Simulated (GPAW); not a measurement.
# PrO (Fm-3m) in GPAW: notebook

One crystal, PrO, is run at these levels: PBE; tasks: single point.

Everything below comes from runs of GPAW 26.7.0. Logs are shortened: lines on timing, memory, paths and dates and some standing lists are left out, and cuts for length are marked. The log counts tension as positive stress, the text compression.

## 1. The structure

Symmetry: Fm-3m, No. 225, cubic system. Conventional cell: a = 5.079 Å, b = 5.079 Å, c = 5.079 Å, α = 90.00°, β = 90.00°, γ = 90.00°. Pr (site symmetry m-3m) is surrounded by 6 O at 2.54 Å. O (site symmetry m-3m) is surrounded by 6 Pr at 2.54 Å.

The cell comes from a database or a generator and needn't be the stable form of this composition.

## 2. Single point, PBE, collinear spin, ferromagnetic start

Input file run.py:

```python
from ase import Atoms
from ase.dft.bandgap import bandgap
from ase.io import write
from ase.units import GPa
from gpaw import GPAW, PW

atoms = Atoms(['Pr', 'O'],
              cell=[[0.0, 2.5393665511, 2.5393665511],
                    [2.5393665511, 0.0, 2.5393665511],
                    [2.5393665511, 2.5393665511, 0.0]],
              scaled_positions=[[0.0, 0.0, 0.0],
                                [0.5, 0.5, 0.5]],
              pbc=True)
atoms.set_initial_magnetic_moments([3.5, 0.0])

calc = GPAW(mode=PW(800),
            xc='PBE',
            kpts={'size': (9, 9, 9), 'gamma': True},
            occupations={'name': 'fermi-dirac', 'width': 0.05},
            nbands=22,
            convergence={'density': 1e-05, 'energy': 1e-05},
            maxiter=150,
            txt='gpaw.txt')
atoms.calc = calc
energy = atoms.get_potential_energy()
forces = atoms.get_forces()
stress = atoms.get_stress()
calc.write('gs.gpw')
write('result.traj', atoms)
print(f'Energy: {energy:.6f} eV')
print('Forces (eV/A):')
print(forces.round(4))
print('Stress (GPa):', (stress / GPa).round(3))
print('Moments:', calc.get_magnetic_moments().round(3))
print('Fermi level:', round(calc.get_fermi_level(), 4), 'eV')
print(f'Gap: {bandgap(calc)[0]:.4f} eV, direct: {bandgap(calc, direct=True)[0]:.4f} eV')
```

Potentials or basis: GPAW PAW data sets (gpaw-data 1.2.1), pw.

Command:

```bash
$ OMP_NUM_THREADS=1 python run.py
```

gpaw.txt:

```text
__  _  _
 | _ |_)|_||  |
 |__||  | ||/\| - 26.7.0

Input parameters:
  mode=PW(ecut=800.0),
  convergence={'density': 1e-05, 'energy': 1e-05},
  kpts=MonkhorstPack(size=(9, 9, 9), gamma=True),
  maxiter=150,
  nbands=22,
  occupations=Occupations(name='fermi-dirac', width=0.05),
  xc=XC(name='PBE')

Diagonalizing LCAO Hamiltonian
Converting LCAO to pw mode

               O

       Pr

Atoms  # Å, Bohr magnetons
|   | symbol |        x |        y |        z |    initial magnetic moments |
|---|--------|----------|----------|----------|-----------------------------|
| 0 |     Pr | 0.000000 | 0.000000 | 0.000000 | ( 0.0000,  0.0000,  3.5000) |
| 1 |      O | 2.539367 | 2.539367 | 2.539367 | ( 0.0000,  0.0000,  0.0000) |

Unit cell  # Å
| periodic |        x |        y |        z |  lengths |    angles |
|----------|----------|----------|----------|----------|-----------|
|      yes | 0.000000 | 2.539367 | 2.539367 | 3.591207 | 60.000000 |
|      yes | 2.539367 | 0.000000 | 2.539367 | 3.591207 | 60.000000 |
|      yes | 2.539367 | 2.539367 | 0.000000 | 3.591207 | 60.000000 |

Number of symmetries: 48
Symmetry operations  # r_c * U_cc + t_c -> r_c
|    | kind |            matrix            |
|----|------|------------------------------|
|  0 |  σ   |  1, 0, 0,  1, 0,-1,  1,-1, 0 |
|  1 |  C2  |  1, 0, 0,  1,-1, 0,  1, 0,-1 |
|  2 |  E   |  1, 0, 0,  0, 1, 0,  0, 0, 1 |
|  3 |  σ   |  1, 0, 0,  0, 0, 1,  0, 1, 0 |
|  4 |  C4  |  1, 0,-1,  1, 0, 0,  1,-1, 0 |
|  5 |  S6  |  1, 0,-1,  1,-1, 0,  1, 0, 0 |
|  6 |  σ   |  1, 0,-1,  0, 1,-1,  0, 0,-1 |
|  7 |  C3  |  1, 0,-1,  0, 0,-1,  0, 1,-1 |
|  8 |  S6  |  1,-1, 0,  1, 0, 0,  1, 0,-1 |
|  9 |  C4  |  1,-1, 0,  1, 0,-1,  1, 0, 0 |
| 10 |  C3  |  1,-1, 0,  0,-1, 1,  0,-1, 0 |
| 11 |  σ   |  1,-1, 0,  0,-1, 0,  0,-1, 1 |
| 12 |  σ   |  0, 1, 0,  1, 0, 0,  0, 0, 1 |
| 13 |  C4  |  0, 1, 0,  0, 1,-1, -1, 1, 0 |
| 14 |  C3  |  0, 1, 0,  0, 0, 1,  1, 0, 0 |
| 15 |  S6  |  0, 1, 0, -1, 1, 0,  0, 1,-1 |
| 16 |  C2  |  0, 1,-1,  1, 0,-1,  0, 0,-1 |
| 17 |  σ   |  0, 1,-1,  0, 1, 0, -1, 1, 0 |
| 18 |  S4  |  0, 1,-1,  0, 0,-1,  1, 0,-1 |
| 19 |  C4  |  0, 1,-1, -1, 1, 0,  0, 1, 0 |
| 20 |  C3  |  0, 0, 1,  1, 0, 0,  0, 1, 0 |
| 21 |  σ   |  0, 0, 1,  0, 1, 0,  1, 0, 0 |
| 22 |  S6  |  0, 0, 1,  0,-1, 1, -1, 0, 1 |
| 23 |  C4  |  0, 0, 1, -1, 0, 1,  0,-1, 1 |
| 24 |  S4  |  0, 0,-1,  1, 0,-1,  0, 1,-1 |
| 25 |  C3  |  0, 0,-1,  0, 1,-1,  1, 0,-1 |
| 26 |  C2  |  0, 0,-1,  0,-1, 0, -1, 0, 0 |
| 27 |  S6  |  0, 0,-1, -1, 0, 0,  0,-1, 0 |
| 28 |  S4  |  0,-1, 1,  1,-1, 0,  0,-1, 0 |
| 29 |  C4  |  0,-1, 1,  0, 0, 1, -1, 0, 1 |
| 30 |  C2  |  0,-1, 1,  0,-1, 0,  1,-1, 0 |
| 31 |  σ   |  0,-1, 1, -1, 0, 1,  0, 0, 1 |
| 32 |  C3  |  0,-1, 0,  1,-1, 0,  0,-1, 1 |
| 33 |  S6  |  0,-1, 0,  0, 0,-1, -1, 0, 0 |
| 34 |  S4  |  0,-1, 0,  0,-1, 1,  1,-1, 0 |
| 35 |  C2  |  0,-1, 0, -1, 0, 0,  0, 0,-1 |
| 36 |  C2  | -1, 1, 0,  0, 1, 0,  0, 1,-1 |
| 37 |  S6  | -1, 1, 0,  0, 1,-1,  0, 1, 0 |
| 38 |  S4  | -1, 1, 0, -1, 0, 1, -1, 0, 0 |
| 39 |  C3  | -1, 1, 0, -1, 0, 0, -1, 0, 1 |
| 40 |  S6  | -1, 0, 1,  0, 0, 1,  0,-1, 1 |
| 41 |  C2  | -1, 0, 1,  0,-1, 1,  0, 0, 1 |
| 42 |  C3  | -1, 0, 1, -1, 1, 0, -1, 0, 0 |
| 43 |  S4  | -1, 0, 1, -1, 0, 0, -1, 1, 0 |
| 44 |  C2  | -1, 0, 0,  0, 0,-1,  0,-1, 0 |
| 45 |  i   | -1, 0, 0,  0,-1, 0,  0, 0,-1 |
| 46 |  σ   | -1, 0, 0, -1, 1, 0, -1, 0, 1 |
| 47 |  C2  | -1, 0, 0, -1, 0, 1, -1, 1, 0 |

BZ-sampling:
  Number of BZ points: 729
  Number of IBZ points: 35

  Monkhorst-Pack size: [9, 9, 9]
  Monkhorst-Pack shift: [0, 0, 0]

K-points  # in reciprocal-cell coordinates
|     |                                coordinates |     weight |
|-----|--------------------------------------------|------------|
|   0 | (  0.00000000,   0.00000000,   0.00000000) | 0.00137174 |
|   1 | (  0.11111111,   0.11111111,   0.00000000) | 0.00823045 |
|   2 | (  0.11111111,   0.11111111,   0.11111111) | 0.01097394 |
|   3 | (  0.22222222,   0.11111111,   0.11111111) | 0.01646091 |
|   4 | (  0.22222222,   0.22222222,   0.00000000) | 0.00823045 |
|   5 | (  0.22222222,   0.22222222,   0.11111111) | 0.03292181 |
|   6 | (  0.22222222,   0.22222222,   0.22222222) | 0.01097394 |
|   7 | (  0.33333333,   0.22222222,   0.11111111) | 0.03292181 |
|   8 | (  0.33333333,   0.22222222,   0.22222222) | 0.03292181 |
|   9 | (  0.33333333,   0.33333333,  -0.33333333) | 0.01646091 |
| ... |                                            |            |
|  34 | (  0.44444444,   0.44444444,   0.44444444) | 0.01097394 |

Plane wave coefficients: 1705
Cutoff: 800.0 eV

Spin-components: 2 (collinear spins)
Bands:           22
Projectors:      13
Spin-degeneracy: 1
Datatype:        complex128

Parallelization:
  kpt:    1
  domain: 1
  band:   1

Density:
  Valence electrons: 19.0
  Components: 2
  Grid points: [24 24 24]
  Charge: 0.0  # |e|

Potential:
  Grid points: [24 24 24]

species:
  Pr:
    name:    Praseodymium
    Z:       59.0
    valence: 13
    core:    46
    charge:  0.0  # [|e|]
    compensation charges:
      type: gauss
      rc: 0.35  # [Å]
      lmax: 2
    cutoffs:
      filter: 1.17  # [Å]
      core: 2.12  # [Å]
    projectors
    | kind |    occ | energy [eV] | rcut [Å] |
    |------|--------|-------------|----------|
    |   5s |  2.000 |     -39.028 |    1.164 |
    |   6s |  2.000 |      -3.462 |    1.164 |
    |   5p |  6.000 |     -21.474 |    1.164 |
    |   6p |  0.000 |      -1.245 |    1.164 |
    |   5d |  0.000 |      -2.024 |    1.164 |
    |   4f |  3.000 |      -1.247 |    1.164 |
    |    d |        |      25.188 |    1.164 |
    |    f |        |      25.964 |    1.164 |

    Using partial waves for Pr as LCAO basis

  O:
    name:    Oxygen
    Z:       8.0
    valence: 6
    core:    2
    charge:  0.0  # [|e|]
    compensation charges:
      type: gauss
      rc: 0.21  # [Å]
      lmax: 2
    cutoffs:
      filter: 1.17  # [Å]
      core: 0.83  # [Å]
    projectors
    | kind |    occ | energy [eV] | rcut [Å] |
    |------|--------|-------------|----------|
    |   2s |  2.000 |     -23.961 |    0.688 |
    |   2p |  4.000 |      -9.029 |    0.598 |
    |    s |        |       3.251 |    0.688 |
    |    p |        |      18.182 |    0.598 |
    |    d |        |       0.000 |    0.619 |

    Using partial waves for O as LCAO basis

Reference energy: -253400.399490  # eV

eigensolver:
  PPCG
  Converge bands: occupied
  niter=2

density mixing:
  MSR1-Mixer
  Pratt-step length: 0.05
  Maximum mixing coefficient: 0.75
  Old densities: 10
  SVD Regularization: 0.005
  Good broyden scale: 1.0
  Trust region scale: 1.0
  Backstep threshold: 4.0
  History deletion threshold: 6.0
  Fourier metric: weight=20.0, sigma=0.015

occupation numbers:
  Fermi-Dirac:
    width: 0.0500  # eV

poisson solver:
  ecut: 6400.0  # eV

xc functional:
  name: PBE with 2 nearest neighbor stencil

convergence criteria:
- Maximum integral of absolute [dens]ity change: 1e-05 electrons / valence electron
- Maximum [total energy] change in last 3 cyles: 1e-05 eV / valence electron
- Maximum integral of absolute [eigenst]ate change: 4e-08 eV^2 / valence electron
maximum number of iterations: 150

SCF iterations
|iter     | |      energy | eigst |  dens |  magmom |
|---------|-|-------------|-------|-------|---------|
|iter:   1| |  -34.123295 | -0.07 |       |  +3.4766|
|iter:   2| |  -27.557693 | -1.40 | -0.35 |  +3.3276|
|iter:   3| |  -70.457323 | +1.03 | -0.39 |  +1.5727|
|iter:   4| |  -16.759765 | +0.20 | +0.00 |  +2.0961|
|iter:   5| |  -17.300270 | -0.89 | -0.91 |  +2.3090|
|iter:   6| |  -16.155447 | -0.91 | -0.77 |  +1.7954|
|iter:   7| |  -16.198893 | -1.53 | -0.97 |  +2.0875|
|iter:   8| |  -16.127061 | -2.53 | -1.30 |  +2.1197|
|iter:   9| |  -16.001279 | -2.25 | -1.39 |  +2.0845|
|iter:  10| |  -16.004428 | -4.13 | -1.70 |  +2.1370|
|iter:  11| |  -15.996805 | -2.55 | -1.78 |  +2.2211|
|iter:  12| |  -15.999223 | -3.83 | -2.10 |  +2.3043|
|iter:  13| |  -15.998424 | -4.60 | -2.53 |  +2.3229|
|iter:  14| |  -15.998462 | -5.48 | -2.99 |  +2.3362|
|iter:  15| |  -15.998461c| -5.61 | -3.28 |  +2.3463|
|iter:  16| |  -15.998467c| -7.10 | -3.86 |  +2.3475|
|iter:  17| |  -15.998469c| -8.14c| -4.43 |  +2.3479|
|iter:  18| |  -15.998469c| -7.70c| -4.99 |  +2.3480|
|iter:  19| |  -15.998469c| -8.59c| -5.54c|  +2.3480|

Converged in 19 steps
Energy contributions relative to reference atoms: (reference = -253400.399490)

Energy contributions:
  Kinetic:         -43.480976
  Coulomb:          32.995954
  Zero:              2.373312
  External:          0.000000
  Xc:               -7.842994
  Entropy:          -0.087528
  Spinorbit:         0.000000
  ----------------------------
  Free energy:     -16.042233
  Extrapolated:    -15.998469

dipole moment: (-31.847499, -31.847499, -31.847499)  # |e|*Ang

Total magnetic moment: (0.000000, 0.000000, 2.348005)

Local magnetic moments
|        x |        y |         z |
|----------|----------|-----------|
| 0.000000 | 0.000000 |  2.058769 |  # Pr   0
| 0.000000 | 0.000000 | -0.048985 |  # O    1

Fermi level: 12.653
Eigenvalues  # (at kpt = [0.000, 0.000, 0.000])
| band index |      eig [eV] | occ [0-1] |      eig [eV] | occ [0-1] |
|------------|---------------|-----------|---------------|-----------|
|          0 |       -23.765 |     1.000 |       -22.724 |     1.000 |
|          1 |        -6.471 |     1.000 |        -6.532 |     1.000 |
|          2 |        -4.992 |     1.000 |        -4.143 |     1.000 |
|          3 |        -4.992 |     1.000 |        -4.143 |     1.000 |
|          4 |        -4.992 |     1.000 |        -4.143 |     1.000 |
|          5 |         8.220 |     1.000 |         8.242 |     1.000 |
|          6 |         8.220 |     1.000 |         8.242 |     1.000 |
|          7 |         8.220 |     1.000 |         8.242 |     1.000 |
|          8 |        12.149 |     1.000 |        13.525 |     0.000 |
|          9 |        12.974 |     0.002 |        13.665 |     0.000 |
|         10 |        12.974 |     0.002 |        14.211 |     0.000 |
|         11 |        12.974 |     0.002 |        14.211 |     0.000 |
|         12 |        13.009 |     0.001 |        14.211 |     0.000 |
|         13 |        13.262 |     0.000 |        14.447 |     0.000 |
|         14 |        13.262 |     0.000 |        14.447 |     0.000 |
|         15 |        13.262 |     0.000 |        14.447 |     0.000 |
|        ... |               |           |               |           |
|         21 |        21.680 |     0.000 |        22.681 |     0.000 |

No gap
No difference between direct/indirect transitions

Forces  # eV/Ang
|        x |        y |       z |
|----------|----------|---------|
| -0.00000 | -0.00000 | 0.00000 |  # Pr   0
|  0.00000 |  0.00000 | 0.00000 |  # O    1

Stress tensor  # eV/Ang^3
|         x |        y |         z |
|-----------|----------|-----------|
|  0.030599 | 0.000000 | -0.000000 |
|  0.000000 | 0.030599 |  0.000000 |
| -0.000000 | 0.000000 |  0.030599 |

# Writing to gs.gpw (mode='')
```

Wall time 86 s (1 thread of Arm Neoverse V2, shared host); peak memory 0.23 GiB.

Results:

```
Free energy            : -16.0422 eV
Pressure               : -4.9 GPa
Band gap on the k mesh : none (metal or under the smearing width)
Net moment             : 2.35 μB per cell
Site moments           : Pr +2.06; O -0.05 μB
```

Levels at points of the mesh, in eV from the Fermi level:
Spin up:
```tsv
k point	band 7	band 8	band 9	band 10	band 11	band 12	band 13	band 14	band 15	band 16
(0.00, 0.00, 0.00)	-4.43	-4.43	-0.50	0.32	0.32	0.32	0.36	0.61	0.61	0.61
```
Spin down:
```csv
k point,band 6,band 7,band 8,band 9,band 10,band 11
"(0.00, 0.00, 0.00)",-4.41,-4.41,-4.41,0.87,1.01,1.56
```

Caveat: one-centre terms of the f shell are cut off; the magnetic or orbital state may not be the lowest; spin-orbit coupling is left out, which moves the levels of the heavy elements; without U or exact exchange the f levels are misplaced, which can shift volumes. With open d or f shells a metallic result of PBE can be an artefact of self-interaction; +U or a hybrid may open a gap.

## 3. Single point, PBE, collinear spin, ferromagnetic start (strain = 0.02)

Input file run.py:

```python
from ase.dft.bandgap import bandgap
from ase.io import read, write
from ase.units import GPa
from gpaw import GPAW, PW

atoms = read('POSCAR')
atoms.set_initial_magnetic_moments([2.0, 0.0])

calc = GPAW(mode=PW(800),
            xc='PBE',
            kpts={'size': (7, 7, 7), 'gamma': True},
            occupations={'name': 'fermi-dirac', 'width': 0.05},
            nbands=22,
            convergence={'density': 1e-05, 'energy': 1e-05},
            maxiter=150,
            txt='gpaw.txt')
atoms.calc = calc
energy = atoms.get_potential_energy()
forces = atoms.get_forces()
stress = atoms.get_stress()
calc.write('gs.gpw')
write('result.traj', atoms)
print(f'Energy: {energy:.6f} eV')
print('Forces (eV/A):')
print(forces.round(4))
print('Stress (GPa):', (stress / GPa).round(3))
print('Moments:', calc.get_magnetic_moments().round(3))
print('Fermi level:', round(calc.get_fermi_level(), 4), 'eV')
print(f'Gap: {bandgap(calc)[0]:.4f} eV, direct: {bandgap(calc, direct=True)[0]:.4f} eV')
```

Input file POSCAR:

```
PrO
1.0
    0.0000000000      2.5901538821      2.5393665511
    2.5901538821      0.0000000000      2.5393665511
    2.5901538821      2.5901538821      0.0000000000
Pr O
1 1
Direct
    0.0000000000      0.0000000000      0.0000000000
    0.5000000000      0.5000000000      0.5000000000
```

Potentials or basis: GPAW PAW data sets (gpaw-data 1.2.1), pw.

Command:

```bash
$ OMP_NUM_THREADS=1 python run.py
```

Wall time 2.1 min (1 thread of Arm Neoverse V1, shared host); peak memory 0.24 GiB.

The run converged. Its results:

* Free energy: -15.9889 eV
* Pressure: -8.0 GPa
* Band gap on the k mesh: none (metal or under the smearing width)
* Net moment: 2.50 μB per cell
* Site moments: Pr +2.14; O -0.05 μB

Stress tensor (GPa, compression positive):
```
-8.92  0.00  0.00
 0.00 -8.92  0.00
 0.00  0.00 -6.18
```

Levels at points of the mesh, in eV from the Fermi level:
Spin up:
| k point | band 9 | band 10 | band 11 | band 12 | band 13 | band 14 |
| --- | --- | --- | --- | --- | --- | --- |
| (0.00, 0.00, 0.00) | -0.49 | 0.00 | 0.30 | 0.30 | 0.31 | 0.54 |
Spin down:
| k point | band 6 | band 7 | band 8 | band 9 | band 10 | band 11 |
| --- | --- | --- | --- | --- | --- | --- |
| (0.00, 0.00, 0.00) | -4.39 | -4.39 | -4.31 | 0.77 | 0.96 | 1.49 |

Caveat: one-centre terms of the f shell are cut off; the density grid can change from cell to cell, which puts small steps into energies and stress; the magnetic or orbital state may not be the lowest; spin-orbit coupling is left out, which moves the levels of the heavy elements; without U or exact exchange the f levels are misplaced, which can shift volumes. The state reached can hang on the start; a lower one may exist.
